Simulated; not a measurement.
# Hf3Te2: the cost of one run

Method: DFT PBE, scalar-relativistic, plane waves, PAW.

## (1) The structure to begin with

Symmetry: I4/mmm, No. 139, tetragonal system. Conventional cell: a = 3.684 Å, b = 3.684 Å, c = 18.717 Å, α = 90.00°, β = 90.00°, γ = 90.00°. Around Hf (site symmetry 4mm) lie 4 Te at 2.92 Å and 4 Hf at 3.13 Å. Hf (site symmetry 4/mmm) has 2 Te at 3.04 Å and 8 Hf at 3.13 Å in its first shell of neighbours. Around Te (site symmetry 4mm) lie 5 Hf at 2.92 to 3.04 Å.

Coordinates:

```xyz
60
Lattice="-7.3673 -7.3673 0.0000 5.5255 -1.8418 -9.3584 9.2091 -5.5255 9.3584" Properties=species:S:1:pos:R:3 pbc="T T T"
Hf   -3.6837   -7.3673   -1.7295
Hf    7.3673  -11.0510   -1.7295
Hf    3.6837   -7.3673   -1.7295
Hf    3.6836  -11.0510   -1.7295
Hf    0.0000   -7.3673   -1.7295
Hf    0.0000   -3.6836   -1.7295
Hf   11.0510   -7.3673   -1.7295
Hf    5.5255   -9.2091    7.6289
Hf    7.3673   -7.3673   -1.7295
Hf    7.3673   -3.6837   -1.7295
Hf    3.6837   -3.6837   -1.7295
Hf    9.2091   -5.5255    7.6289
Hf   -1.8418   -9.2091   -7.6289
Hf    3.6837  -11.0509    1.7295
Hf    0.0000  -11.0510    1.7295
Hf    0.0000   -7.3673    1.7295
Hf    1.8418   -5.5255   -7.6289
Hf   -3.6837   -7.3673    1.7295
Hf    7.3673  -11.0510    1.7295
Hf    7.3673   -7.3673    1.7295
Hf    3.6837   -3.6837    1.7295
Hf    3.6837   -7.3673    1.7295
Hf    0.0000   -3.6836    1.7295
Hf   11.0510   -7.3673    1.7295
Hf    5.5255  -12.8928    0.0000
Hf    1.8418   -9.2091    0.0000
Hf   -1.8418   -5.5255    0.0000
Hf   -1.8418   -9.2091    0.0000
Hf   -5.5255   -5.5255    0.0000
Hf    9.2091   -9.2091    0.0000
Hf    5.5255   -5.5255    0.0000
Hf    5.5255   -9.2091    0.0000
Hf    1.8418   -5.5255    0.0000
Hf    1.8418   -1.8418    0.0000
Hf   -1.8418   -1.8418    0.0000
Hf    9.2091   -5.5255    0.0000
Te   -1.8418   -9.2091   -3.0412
Te    3.6837  -11.0510    6.3173
Te    0.0000  -11.0510    6.3173
Te    5.5255   -9.2091   -3.0412
Te    1.8418   -5.5255   -3.0412
Te    1.8418   -9.2091   -3.0412
Te   -1.8418   -5.5255   -3.0412
Te    7.3673   -7.3673    6.3173
Te    9.2091   -5.5255   -3.0412
Te    3.6836   -7.3673    6.3173
Te    5.5255   -5.5255   -3.0412
Te    1.8418   -1.8418   -3.0412
Te    5.5255  -12.8928    3.0412
Te    1.8418   -9.2091    3.0412
Te    3.6837   -7.3673   -6.3173
Te   -1.8418   -9.2091    3.0412
Te    0.0000   -7.3673   -6.3173
Te    9.2091   -9.2091    3.0412
Te    5.5255   -5.5255    3.0412
Te    5.5255   -9.2091    3.0412
Te    1.8418   -5.5255    3.0412
Te    7.3673   -3.6837   -6.3173
Te    3.6837   -3.6836   -6.3173
Te    9.2091   -5.5255    3.0412
```

The runs take a perfect supercell of 60 atoms; the defect goes to fractional position (0.849, 0.290, 0.105).

## (2) The perfect supercell

input.yaml

```yaml
crystal:
  lattice:
    - [-7.367304, -7.367304, 1.0e-06]
    - [5.525478, -1.841826, -9.358436]
    - [9.20913, -5.525478, 9.358435]
  atoms:
    - { symbol: Hf, position: [0.848734, 0.289873, 0.105063] }
    - { symbol: Hf, position: [0.682068, 0.956539, 0.771731] }
    - { symbol: Hf, position: [0.515401, 0.623206, 0.438397] }
    - { symbol: Hf, position: [0.848734, 0.789873, 0.605063] }
    - { symbol: Hf, position: [0.682068, 0.456539, 0.271731] }
    - { symbol: Hf, position: [0.348734, 0.289873, 0.105063] }
    - { symbol: Hf, position: [0.182068, 0.956539, 0.771731] }
    - { symbol: Hf, position: [0.515401, 0.123206, 0.938397] }
    - { symbol: Hf, position: [0.348734, 0.789873, 0.605063] }
    - { symbol: Hf, position: [0.015401, 0.623206, 0.438397] }
    - { symbol: Hf, position: [0.182068, 0.456539, 0.271731] }
    - { symbol: Hf, position: [0.015401, 0.123206, 0.938397] }
    - { symbol: Hf, position: [0.984599, 0.876794, 0.061603] }
    - { symbol: Hf, position: [0.817932, 0.543461, 0.728269] }
    - { symbol: Hf, position: [0.984599, 0.376794, 0.561603] }
    - { symbol: Hf, position: [0.651266, 0.210127, 0.394937] }
    - { symbol: Hf, position: [0.484599, 0.876794, 0.061603] }
    - { symbol: Hf, position: [0.817932, 0.043461, 0.228269] }
    - { symbol: Hf, position: [0.651266, 0.710127, 0.894937] }
    - { symbol: Hf, position: [0.317932, 0.543461, 0.728269] }
    - { symbol: Hf, position: [0.151266, 0.210127, 0.394937] }
    - { symbol: Hf, position: [0.484599, 0.376794, 0.561603] }
    - { symbol: Hf, position: [0.317932, 0.043461, 0.228269] }
    - { symbol: Hf, position: [0.151266, 0.710127, 0.894937] }
    - { symbol: Hf, position: [0.916667, 0.833333, 0.833334] }
    - { symbol: Hf, position: [0.75, 0.5, 0.5] }
    - { symbol: Hf, position: [0.583333, 0.166667, 0.166666] }
    - { symbol: Hf, position: [0.916667, 0.333333, 0.333334] }
    - { symbol: Hf, position: [0.75, 0.0, 0.0] }
    - { symbol: Hf, position: [0.416667, 0.833333, 0.833334] }
    - { symbol: Hf, position: [0.25, 0.5, 0.5] }
    - { symbol: Hf, position: [0.583333, 0.666667, 0.666666] }
    - { symbol: Hf, position: [0.416667, 0.333333, 0.333334] }
    - { symbol: Hf, position: [0.083333, 0.166667, 0.166666] }
    - { symbol: Hf, position: [0.25, 0.0, 0.0] }
    - { symbol: Hf, position: [0.083333, 0.666667, 0.666666] }
    - { symbol: Te, position: [0.943747, 0.549977, 0.225011] }
    - { symbol: Te, position: [0.777081, 0.216643, 0.891679] }
    - { symbol: Te, position: [0.943747, 0.049977, 0.725011] }
    - { symbol: Te, position: [0.610414, 0.88331, 0.558345] }
    - { symbol: Te, position: [0.443747, 0.549977, 0.225011] }
    - { symbol: Te, position: [0.777081, 0.716643, 0.391679] }
    - { symbol: Te, position: [0.610414, 0.38331, 0.058345] }
    - { symbol: Te, position: [0.277081, 0.216643, 0.891679] }
    - { symbol: Te, position: [0.110414, 0.88331, 0.558345] }
    - { symbol: Te, position: [0.443747, 0.049977, 0.725011] }
    - { symbol: Te, position: [0.277081, 0.716643, 0.391679] }
    - { symbol: Te, position: [0.110414, 0.38331, 0.058345] }
    - { symbol: Te, position: [0.889586, 0.61669, 0.941655] }
    - { symbol: Te, position: [0.722919, 0.283357, 0.608321] }
    - { symbol: Te, position: [0.556253, 0.950023, 0.274989] }
    - { symbol: Te, position: [0.889586, 0.11669, 0.441655] }
    - { symbol: Te, position: [0.722919, 0.783357, 0.108321] }
    - { symbol: Te, position: [0.389586, 0.61669, 0.941655] }
    - { symbol: Te, position: [0.222919, 0.283357, 0.608321] }
    - { symbol: Te, position: [0.556253, 0.450023, 0.774989] }
    - { symbol: Te, position: [0.389586, 0.11669, 0.441655] }
    - { symbol: Te, position: [0.056253, 0.950023, 0.274989] }
    - { symbol: Te, position: [0.222919, 0.783357, 0.108321] }
    - { symbol: Te, position: [0.056253, 0.450023, 0.774989] }
basis:
  ecutwfc: 420
  fft_grid_basis: typed
kpoints:
  mp_grid: { grid: [1, 1, 1] }
hamiltonian:
  xc: pbe
  pseudopotentials: { kind: paw }
scf:
  occupations: { method: gaussian, width: 0.05 }
output:
  forces: true
  stress: false
  eigenvalues: true
  bader: false
  write_density: true
  volumetric_format: npy
```

The run is started by

```console
> dft run input.yaml --threads 8 --pin off --max-ram 16384MiB --backend cpu --events-out ev --progress --plain --runs-dir out
```

**Question.** How long does this run take on 8 threads of Arm Neoverse N1, shared host, and how much memory does it need?

About 43 s, with a peak of 3 GiB.
